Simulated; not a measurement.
# GeHCl (singlet): PBE, BLYP, r2SCAN, B97M-V, PBE0, B3LYP, wB97M-V, B2PLYP over vertical spin and charge gaps, def2-QZVPP

How well do these functionals follow the top wave-function level for GeHCl (singlet) over vertical spin and charge gaps?

Method: def2-QZVPP, all electrons in the functionals, frozen cores in the correlation of double hybrids and RPA; program: unnamed code, Gaussian basis.

The runs, in order: PBE, BLYP, r2SCAN, B97M-V, PBE0, B3LYP, wB97M-V, B2PLYP, at charge 0, singlet; charge 0, triplet; charge 1, doublet.

6 further runs of the same task are left out: 6 set aside as unsound or not needed.

### Step 1. The geometry

The geometry is a PBE0/def2-TZVP stationary point (not a proven minimum). No spin-orbit coupling is included. The filled d shell of Ge may be among the frozen orbitals whatever the setting's name suggests; the logs give the count.

3 atoms, charge 0, spin multiplicity 1.

Atoms are counted from 1 here; the program's logs count them from 0.

Bond lengths: Ge1–Cl2 2.183 Å, Ge1–H3 1.600 Å. Angles: Cl2–Ge1–H3 93.7°.

As a file:

```xyz
3
ClGeH
Ge    0.0000   -0.0334    0.7078
Cl    0.0000    0.0241   -1.4746
H     0.0000    1.5604    0.8535
```

No dispersion term is added; B97M-V, wB97M-V hold VV10 nonlocal correlation. B3LYP takes the VWN-RPA correlation.

The geometry shown and the zero of energy belong to the point charge 0, singlet. The yardstick, RCCSD(T), and other wave-function levels (R restricted, U unrestricted, valence and pair active spaces) come from earlier runs.

### Step 2. PBE, charge 0, singlet

Input file in.yaml:

```yaml
crystal:
  periodic: [false, false, false]
  atoms:
    - {symbol: Ge, position_ang: [0.000000, -0.033402, 0.707833]}
    - {symbol: Cl, position_ang: [0.000000, 0.024074, -1.474553]}
    - {symbol: H, position_ang: [0.000000, 1.560437, 0.853542]}
basis:
  gaussian: {orbitals: "def2-QZVPP.json"}
magnetization: {spin_polarized: true, initial_magnetization: 0}
hamiltonian: {xc: {name: PBE}}
output: {orbitals: {seedname: orbitals}}
```

On the command line:

```
$ dft run in.yaml --threads 1 --pin off --events-out ev --progress --plain --max-ram 2393MiB
```

The log of the run:

```text
Functional definition: PBE
  name "PBE"
  cite "Perdew, Burke & Ernzerhof, Phys. Rev. Lett. 77, 3865 (1996) doi:10.1103/PhysRevLett.77.3865"
  parent pbe
  parameter kappa = 0.804
  parameter beta = 0.06672455060314922
  exchange = pbe_x(kappa = kappa, mu = beta*pi^2/3)
  correlation = pbe_c(beta = beta)
897 factors; their error is unknown
mean field evaluation 1: about -69044.7918 eV, gradient 1.8e1 eV
mean field evaluation 2: about -69043.0179 eV, gradient 2.9e1 eV
mean field evaluation 4: about -69045.8674 eV, gradient 1.8e0 eV
mean field evaluation 8: about -69045.8849 eV, gradient 2.8e-2 eV
mean field evaluation 16: about -69045.8740 eV, gradient 9.2e-6 eV
mean field -69045.87396689 eV, -2537.3890673089 hartree, gradient 9.3e-6 eV, S^2 0.000000; 0 other end points of the search recorded, 0 dependent functions left out
reference -69045.87400050 eV, -2537.3890685441 hartree; 25, 25 occupied and 164, 164 virtual orbitals, 897 factors
Total energy: -69045.87400050 eV, -2537.3890685441 hartree
```

Run time: 5.5 s. Hardware: 1 thread of Arm Neoverse V2, shared host.

From the report: ⟨S²⟩ of the determinant 0.000 (pure singlet: 0.00).

### Step 3. PBE, charge 0, triplet

in.yaml: that of step 2 with these lines changed.

```diff
@@ -8,3 +8,3 @@
   gaussian: {orbitals: "def2-QZVPP.json"}
-magnetization: {spin_polarized: true, initial_magnetization: 0}
+magnetization: {spin_polarized: true, initial_magnetization: 2}
 hamiltonian: {xc: {name: PBE}}
```

The command is unchanged.

The log of the run:

```text
Functional definition: PBE
  name "PBE"
  cite "Perdew, Burke & Ernzerhof, Phys. Rev. Lett. 77, 3865 (1996) doi:10.1103/PhysRevLett.77.3865"
  parent pbe
  parameter kappa = 0.804
  parameter beta = 0.06672455060314922
  exchange = pbe_x(kappa = kappa, mu = beta*pi^2/3)
  correlation = pbe_c(beta = beta)
897 factors; their error is unknown
mean field evaluation 1: about -69043.1847 eV, gradient 1.7e1 eV
mean field evaluation 2: about -69042.3473 eV, gradient 2.5e1 eV
mean field evaluation 4: about -69044.0411 eV, gradient 2.1e0 eV
mean field evaluation 8: about -69044.0579 eV, gradient 1.4e-1 eV
mean field evaluation 16: about -69044.0579 eV, gradient 2.2e-5 eV
mean field -69044.05791665 eV, -2537.3223286937 hartree, gradient 2.2e-5 eV, S^2 2.003488; 0 other end points of the search recorded, 0 dependent functions left out
reference -69044.05795334 eV, -2537.3223300419 hartree; 26, 24 occupied and 163, 165 virtual orbitals, 897 factors
Total energy: -69044.05795334 eV, -2537.3223300419 hartree
```

Wall time 4.9 s (1 thread of Arm Neoverse V2, shared host).

From the report: ⟨S²⟩ of the determinant 2.003 (pure triplet: 2.00).

From charge 0, singlet: +41.9 kcal/mol.

### Step 4. PBE, charge 1, doublet

in.yaml: that of step 3 with these lines changed.

```diff
@@ -8,3 +8,4 @@
   gaussian: {orbitals: "def2-QZVPP.json"}
-magnetization: {spin_polarized: true, initial_magnetization: 2}
+total_charge: 1
+magnetization: {spin_polarized: true, initial_magnetization: 1}
 hamiltonian: {xc: {name: PBE}}
```

The command is unchanged.

The log of the run:

```text
Functional definition: PBE
  name "PBE"
  cite "Perdew, Burke & Ernzerhof, Phys. Rev. Lett. 77, 3865 (1996) doi:10.1103/PhysRevLett.77.3865"
  parent pbe
  parameter kappa = 0.804
  parameter beta = 0.06672455060314922
  exchange = pbe_x(kappa = kappa, mu = beta*pi^2/3)
  correlation = pbe_c(beta = beta)
897 factors; their error is unknown
mean field evaluation 1: about -69029.8251 eV, gradient 3.7e1 eV
mean field evaluation 2: about -68931.2242 eV, gradient 1.2e2 eV
mean field evaluation 4: about -69033.5034 eV, gradient 2.2e1 eV
mean field evaluation 8: about -69036.5268 eV, gradient 1.1e-1 eV
mean field evaluation 16: about -69036.5186 eV, gradient 3.5e-4 eV
mean field evaluation 32: about -69035.8089 eV, gradient 3.6e0 eV
mean field -69036.51860144 eV, -2537.0452639700 hartree, gradient 6.4e-6 eV, S^2 0.754562; 1 other end points of the search recorded, 0 dependent functions left out
reference -69036.51863894 eV, -2537.0452653481 hartree; 25, 24 occupied and 164, 165 virtual orbitals, 897 factors
Total energy: -69036.51863894 eV, -2537.0452653481 hartree
```

It took 9 s on 1 thread of Arm Neoverse V2, shared host.

From the report: ⟨S²⟩ of the determinant 0.755 (pure doublet: 0.75).

From charge 0, singlet: +215.7 kcal/mol.

### Step 5. BLYP, charge 0, singlet

in.yaml: that of step 4 with these lines changed.

```diff
@@ -8,5 +8,3 @@
   gaussian: {orbitals: "def2-QZVPP.json"}
-total_charge: 1
-magnetization: {spin_polarized: true, initial_magnetization: 1}
-hamiltonian: {xc: {name: PBE}}
-output: {orbitals: {seedname: orbitals}}
+magnetization: {spin_polarized: true, initial_magnetization: 0}
+hamiltonian: {xc: {name: BLYP}}
```

Same command.

The log of the run:

```text
Functional definition: BLYP
  name "BLYP"
  cite "Becke, Phys. Rev. A 38, 3098 (1988) doi:10.1103/PhysRevA.38.3098"
  cite "Lee, Yang & Parr, Phys. Rev. B 37, 785 (1988) doi:10.1103/PhysRevB.37.785"
  parameter beta = 0.0042
  parameter a = 0.04918
  parameter b = 0.132
  parameter c = 0.2533
  parameter d = 0.349
  exchange = b88_x(beta = beta)
  correlation = lyp_c(a = a, b = b, c = c, d = d)
897 factors; their error is unknown
mean field evaluation 1: about -69060.0372 eV, gradient 2.0e1 eV
mean field evaluation 2: about -69057.4430 eV, gradient 3.3e1 eV
mean field evaluation 4: about -69061.2988 eV, gradient 1.9e0 eV
mean field evaluation 8: about -69061.3165 eV, gradient 3.0e-2 eV
mean field evaluation 16: about -69061.3056 eV, gradient 1.2e-5 eV
mean field -69061.30556975 eV, -2537.9561682540 hartree, gradient 1.2e-5 eV, S^2 0.000000; 1 other end points of the search recorded, 0 dependent functions left out
reference -69061.30583605 eV, -2537.9561780405 hartree; 25, 25 occupied and 164, 164 virtual orbitals, 897 factors
Total energy: -69061.30583605 eV, -2537.9561780405 hartree
```

Run time: 6 s. Hardware: 1 thread of Arm Neoverse V2, shared host.

From the report: ⟨S²⟩ of the determinant 0.000 (pure singlet: 0.00).

### Step 6. BLYP, charge 0, triplet

in.yaml: that of step 5 with these lines changed.

```diff
@@ -8,3 +8,3 @@
   gaussian: {orbitals: "def2-QZVPP.json"}
-magnetization: {spin_polarized: true, initial_magnetization: 0}
+magnetization: {spin_polarized: true, initial_magnetization: 2}
 hamiltonian: {xc: {name: BLYP}}
```

Launched as before.

The log of the run:

```text
Functional definition: BLYP
  name "BLYP"
  cite "Becke, Phys. Rev. A 38, 3098 (1988) doi:10.1103/PhysRevA.38.3098"
  cite "Lee, Yang & Parr, Phys. Rev. B 37, 785 (1988) doi:10.1103/PhysRevB.37.785"
  parameter beta = 0.0042
  parameter a = 0.04918
  parameter b = 0.132
  parameter c = 0.2533
  parameter d = 0.349
  exchange = b88_x(beta = beta)
  correlation = lyp_c(a = a, b = b, c = c, d = d)
897 factors; their error is unknown
mean field evaluation 1: about -69058.3931 eV, gradient 1.8e1 eV
mean field evaluation 2: about -69057.3843 eV, gradient 2.7e1 eV
mean field evaluation 4: about -69059.3208 eV, gradient 2.3e0 eV
mean field evaluation 8: about -69059.3417 eV, gradient 1.4e-1 eV
mean field evaluation 16: about -69059.3418 eV, gradient 3.0e-5 eV
mean field -69059.34179274 eV, -2537.8840007800 hartree, gradient 3.0e-5 eV, S^2 2.003297; 0 other end points of the search recorded, 0 dependent functions left out
reference -69059.34206228 eV, -2537.8840106855 hartree; 26, 24 occupied and 163, 165 virtual orbitals, 897 factors
Total energy: -69059.34206228 eV, -2537.8840106855 hartree
```

Run time: 4.8 s. Hardware: 1 thread of Arm Neoverse V2, shared host.

From the report: ⟨S²⟩ of the determinant 2.003 (pure triplet: 2.00).

From charge 0, singlet: +45.3 kcal/mol.

### Step 7. BLYP, charge 1, doublet

in.yaml: that of step 6 with these lines changed.

```diff
@@ -8,3 +8,4 @@
   gaussian: {orbitals: "def2-QZVPP.json"}
-magnetization: {spin_polarized: true, initial_magnetization: 2}
+total_charge: 1
+magnetization: {spin_polarized: true, initial_magnetization: 1}
 hamiltonian: {xc: {name: BLYP}}
```

Same command.

The log of the run:

```text
Functional definition: BLYP
  name "BLYP"
  cite "Becke, Phys. Rev. A 38, 3098 (1988) doi:10.1103/PhysRevA.38.3098"
  cite "Lee, Yang & Parr, Phys. Rev. B 37, 785 (1988) doi:10.1103/PhysRevB.37.785"
  parameter beta = 0.0042
  parameter a = 0.04918
  parameter b = 0.132
  parameter c = 0.2533
  parameter d = 0.349
  exchange = b88_x(beta = beta)
  correlation = lyp_c(a = a, b = b, c = c, d = d)
897 factors; their error is unknown
mean field evaluation 1: about -69044.8860 eV, gradient 3.9e1 eV
mean field evaluation 2: about -68938.4237 eV, gradient 1.2e2 eV
mean field evaluation 4: about -69047.9456 eV, gradient 2.5e1 eV
mean field evaluation 8: about -69052.0378 eV, gradient 1.3e-1 eV
mean field evaluation 16: about -69052.0290 eV, gradient 4.7e-4 eV
mean field evaluation 32: about -69052.0186 eV, gradient 4.3e-1 eV
mean field -69052.02903856 eV, -2537.6152620207 hartree, gradient 4.4e-5 eV, S^2 0.754469; 4 other end points of the search recorded, 0 dependent functions left out
reference -69052.02931951 eV, -2537.6152723454 hartree; 25, 24 occupied and 164, 165 virtual orbitals, 897 factors
Total energy: -69052.02931951 eV, -2537.6152723454 hartree
```

Wall time 18 s (1 thread of Arm Neoverse V2, shared host); peak memory 0.37 GiB.

From the report: ⟨S²⟩ of the determinant 0.754 (pure doublet: 0.75).

From charge 0, singlet: +213.9 kcal/mol.

### Step 8. r2SCAN, charge 0, singlet

in.yaml: that of step 7 with these lines changed.

```diff
@@ -8,4 +8,3 @@
   gaussian: {orbitals: "def2-QZVPP.json"}
-total_charge: 1
-magnetization: {spin_polarized: true, initial_magnetization: 1}
-hamiltonian: {xc: {name: BLYP}}
+magnetization: {spin_polarized: true, initial_magnetization: 0}
+hamiltonian: {xc: {name: r2SCAN}}
```

The command is unchanged.

The log of the run:

```text
Functional definition: r2SCAN
  name "r2SCAN"
  cite "Furness, Kaplan, Ning, Perdew & Sun, J. Phys. Chem. Lett. 11, 8208 (2020) doi:10.1021/acs.jpclett.0c02405"
  cite "Furness, Kaplan, Ning, Perdew & Sun, J. Phys. Chem. Lett. 11, 9248 (2020) doi:10.1021/acs.jpclett.0c03077"
  parent r2scan
  parameter k0 = 0.174
  parameter k1 = 0.065
  parameter a1 = 4.9479
  exchange = r2scan_x(k0 = k0, k1 = k1, a1 = a1)
  correlation = r2scan_c
897 factors; their error is unknown
mean field evaluation 1: about -69057.5408 eV, gradient 1.4e1 eV
mean field evaluation 2: about -69056.8626 eV, gradient 2.0e1 eV
mean field evaluation 4: about -69058.2562 eV, gradient 1.2e0 eV
mean field evaluation 8: about -69058.2538 eV, gradient 2.5e-2 eV
mean field evaluation 16: about -69058.2538 eV, gradient 9.0e-6 eV
mean field -69058.25382194 eV, -2537.8440185906 hartree, gradient 8.9e-6 eV, S^2 0.000000; 1 other end points of the search recorded, 0 dependent functions left out
reference -69058.25383541 eV, -2537.8440190856 hartree; 25, 25 occupied and 164, 164 virtual orbitals, 897 factors
Total energy: -69058.25383541 eV, -2537.8440190856 hartree
```

Run time: 14 s. Hardware: 1 thread of Arm Neoverse V2, shared host; peak memory 0.26 GiB.

From the report: ⟨S²⟩ of the determinant 0.000 (pure singlet: 0.00).

### Step 9. r2SCAN, charge 0, triplet

in.yaml: that of step 8 with these lines changed.

```diff
@@ -8,3 +8,3 @@
   gaussian: {orbitals: "def2-QZVPP.json"}
-magnetization: {spin_polarized: true, initial_magnetization: 0}
+magnetization: {spin_polarized: true, initial_magnetization: 2}
 hamiltonian: {xc: {name: r2SCAN}}
```

The command is unchanged.

The log of the run:

```text
Functional definition: r2SCAN
  name "r2SCAN"
  cite "Furness, Kaplan, Ning, Perdew & Sun, J. Phys. Chem. Lett. 11, 8208 (2020) doi:10.1021/acs.jpclett.0c02405"
  cite "Furness, Kaplan, Ning, Perdew & Sun, J. Phys. Chem. Lett. 11, 9248 (2020) doi:10.1021/acs.jpclett.0c03077"
  parent r2scan
  parameter k0 = 0.174
  parameter k1 = 0.065
  parameter a1 = 4.9479
  exchange = r2scan_x(k0 = k0, k1 = k1, a1 = a1)
  correlation = r2scan_c
897 factors; their error is unknown
mean field evaluation 1: about -69055.9149 eV, gradient 1.3e1 eV
mean field evaluation 2: about -69055.7650 eV, gradient 1.7e1 eV
mean field evaluation 4: about -69056.5850 eV, gradient 1.7e0 eV
mean field evaluation 8: about -69056.5938 eV, gradient 1.5e-1 eV
mean field evaluation 16: about -69056.5938 eV, gradient 5.9e-5 eV
mean field -69056.59381029 eV, -2537.7830142876 hartree, gradient 6.0e-5 eV, S^2 2.007943; 0 other end points of the search recorded, 0 dependent functions left out
reference -69056.59382475 eV, -2537.7830148190 hartree; 26, 24 occupied and 163, 165 virtual orbitals, 897 factors
Total energy: -69056.59382475 eV, -2537.7830148190 hartree
```

Wall time 13 s (1 thread of Arm Neoverse V2, shared host); peak memory 0.26 GiB.

From the report: ⟨S²⟩ of the determinant 2.008 (pure triplet: 2.00).

From charge 0, singlet: +38.3 kcal/mol.

### Step 10. r2SCAN, charge 1, doublet

in.yaml: that of step 9 with these lines changed.

```diff
@@ -8,3 +8,4 @@
   gaussian: {orbitals: "def2-QZVPP.json"}
-magnetization: {spin_polarized: true, initial_magnetization: 2}
+total_charge: 1
+magnetization: {spin_polarized: true, initial_magnetization: 1}
 hamiltonian: {xc: {name: r2SCAN}}
```

Same command.

The log of the run:

```text
Functional definition: r2SCAN
  name "r2SCAN"
  cite "Furness, Kaplan, Ning, Perdew & Sun, J. Phys. Chem. Lett. 11, 8208 (2020) doi:10.1021/acs.jpclett.0c02405"
  cite "Furness, Kaplan, Ning, Perdew & Sun, J. Phys. Chem. Lett. 11, 9248 (2020) doi:10.1021/acs.jpclett.0c03077"
  parent r2scan
  parameter k0 = 0.174
  parameter k1 = 0.065
  parameter a1 = 4.9479
  exchange = r2scan_x(k0 = k0, k1 = k1, a1 = a1)
  correlation = r2scan_c
897 factors; their error is unknown
mean field evaluation 1: about -69043.1770 eV, gradient 3.3e1 eV
mean field evaluation 2: about -68968.0624 eV, gradient 1.0e2 eV
mean field evaluation 4: about -69048.0682 eV, gradient 1.2e1 eV
mean field evaluation 8: about -69048.8231 eV, gradient 1.6e-1 eV
mean field evaluation 16: about -69048.8141 eV, gradient 6.3e-4 eV
mean field -69048.81405881 eV, -2537.4971136942 hartree, gradient 2.3e-5 eV, S^2 0.761657; 0 other end points of the search recorded, 0 dependent functions left out
reference -69048.81407306 eV, -2537.4971142180 hartree; 25, 24 occupied and 164, 165 virtual orbitals, 897 factors
Total energy: -69048.81407306 eV, -2537.4971142180 hartree
```

Run time: 14 s. Hardware: 1 thread of Arm Neoverse V2, shared host; peak memory 0.26 GiB.

From the report: ⟨S²⟩ of the determinant 0.762 (pure doublet: 0.75).

From charge 0, singlet: +217.7 kcal/mol.

### Step 11. B97M-V, charge 0, singlet

in.yaml: that of step 10 with these lines changed.

```diff
@@ -8,4 +8,3 @@
   gaussian: {orbitals: "def2-QZVPP.json"}
-total_charge: 1
-magnetization: {spin_polarized: true, initial_magnetization: 1}
-hamiltonian: {xc: {name: r2SCAN}}
+magnetization: {spin_polarized: true, initial_magnetization: 0}
+hamiltonian: {xc: {name: B97M-V}}
```

Same command.

The log of the run, shortened:

```text
Functional definition: B97M-V
  name "B97M-V"
  cite "Mardirossian & Head-Gordon, J. Chem. Phys. 142, 074111 (2015) doi:10.1063/1.4907719"
  cite "Becke, J. Chem. Phys. 107, 8554 (1997) doi:10.1063/1.475007"
  cite "Vydrov & Van Voorhis, J. Chem. Phys. 133, 244103 (2010) doi:10.1063/1.3521275"
  # Of w^i u^j: cxij and so on, Table III.
[...]
  gx(w, u) = cx00 + cx01*u + cx02*u^2 + (cx10 + cx11*u)*w
  gss(w, u) = css00 + css02*u^2 + css10*w + (css32*w^3 + css42*w^4)*u^2
  gos(w, u) = cos00 + cos01*u + cos03*u^3 + cos10*w + cos32*w^3*u^2
[...]
      + integral(e_c_pw_mod_opposite_spin*gos(b97_w_opposite, b97_u_opposite)) + vv10(b, c)
897 factors; their error is unknown
[...]
mean field -69045.54391934 eV, -2537.3769382850 hartree, gradient 6.3e-5 eV, S^2 0.000000; 1 other end points of the search recorded, 0 dependent functions left out
reference -69045.54396817 eV, -2537.3769400797 hartree; 25, 25 occupied and 164, 164 virtual orbitals, 897 factors
Total energy: -69045.54396817 eV, -2537.3769400797 hartree
```

Wall time 20 s (1 thread of Arm Neoverse V2, shared host); peak memory 0.32 GiB.

From the report: ⟨S²⟩ of the determinant 0.000 (pure singlet: 0.00).

### Step 12. B97M-V, charge 0, triplet

in.yaml: that of step 11 with these lines changed.

```diff
@@ -8,3 +8,3 @@
   gaussian: {orbitals: "def2-QZVPP.json"}
-magnetization: {spin_polarized: true, initial_magnetization: 0}
+magnetization: {spin_polarized: true, initial_magnetization: 2}
 hamiltonian: {xc: {name: B97M-V}}
```

Launched as before.

The log of the run, shortened:

```text
Functional definition: B97M-V
  name "B97M-V"
  cite "Mardirossian & Head-Gordon, J. Chem. Phys. 142, 074111 (2015) doi:10.1063/1.4907719"
  cite "Becke, J. Chem. Phys. 107, 8554 (1997) doi:10.1063/1.475007"
  cite "Vydrov & Van Voorhis, J. Chem. Phys. 133, 244103 (2010) doi:10.1063/1.3521275"
  # Of w^i u^j: cxij and so on, Table III.
[...]
  gx(w, u) = cx00 + cx01*u + cx02*u^2 + (cx10 + cx11*u)*w
  gss(w, u) = css00 + css02*u^2 + css10*w + (css32*w^3 + css42*w^4)*u^2
  gos(w, u) = cos00 + cos01*u + cos03*u^3 + cos10*w + cos32*w^3*u^2
[...]
      + integral(e_c_pw_mod_opposite_spin*gos(b97_w_opposite, b97_u_opposite)) + vv10(b, c)
897 factors; their error is unknown
[...]
mean field -69043.58861499 eV, -2537.3050821758 hartree, gradient 2.3e-5 eV, S^2 2.003726; 0 other end points of the search recorded, 0 dependent functions left out
reference -69043.58866660 eV, -2537.3050840723 hartree; 26, 24 occupied and 163, 165 virtual orbitals, 897 factors
Total energy: -69043.58866660 eV, -2537.3050840723 hartree
```

It took 23 s on 1 thread of Arm Neoverse V2, shared host; peak memory 0.32 GiB.

From the report: ⟨S²⟩ of the determinant 2.004 (pure triplet: 2.00).

From charge 0, singlet: +45.1 kcal/mol.

### Step 13. B97M-V, charge 1, doublet

in.yaml: that of step 12 with these lines changed.

```diff
@@ -8,3 +8,4 @@
   gaussian: {orbitals: "def2-QZVPP.json"}
-magnetization: {spin_polarized: true, initial_magnetization: 2}
+total_charge: 1
+magnetization: {spin_polarized: true, initial_magnetization: 1}
 hamiltonian: {xc: {name: B97M-V}}
```

Same command.

The log of the run, shortened:

```text
Functional definition: B97M-V
  name "B97M-V"
  cite "Mardirossian & Head-Gordon, J. Chem. Phys. 142, 074111 (2015) doi:10.1063/1.4907719"
  cite "Becke, J. Chem. Phys. 107, 8554 (1997) doi:10.1063/1.475007"
  cite "Vydrov & Van Voorhis, J. Chem. Phys. 133, 244103 (2010) doi:10.1063/1.3521275"
  # Of w^i u^j: cxij and so on, Table III.
[...]
  gx(w, u) = cx00 + cx01*u + cx02*u^2 + (cx10 + cx11*u)*w
  gss(w, u) = css00 + css02*u^2 + css10*w + (css32*w^3 + css42*w^4)*u^2
  gos(w, u) = cos00 + cos01*u + cos03*u^3 + cos10*w + cos32*w^3*u^2
[...]
      + integral(e_c_pw_mod_opposite_spin*gos(b97_w_opposite, b97_u_opposite)) + vv10(b, c)
897 factors; their error is unknown
[...]
mean field -69036.01222512 eV, -2537.0266549835 hartree, gradient 1.8e-5 eV, S^2 0.755427; 0 other end points of the search recorded, 0 dependent functions left out
reference -69036.01227908 eV, -2537.0266569663 hartree; 25, 24 occupied and 164, 165 virtual orbitals, 897 factors
Total energy: -69036.01227908 eV, -2537.0266569663 hartree
```

It took 21 s on 1 thread of Arm Neoverse V2, shared host; peak memory 0.32 GiB.

From the report: ⟨S²⟩ of the determinant 0.755 (pure doublet: 0.75).

From charge 0, singlet: +219.8 kcal/mol.

(Continued in part 2 of 2.)
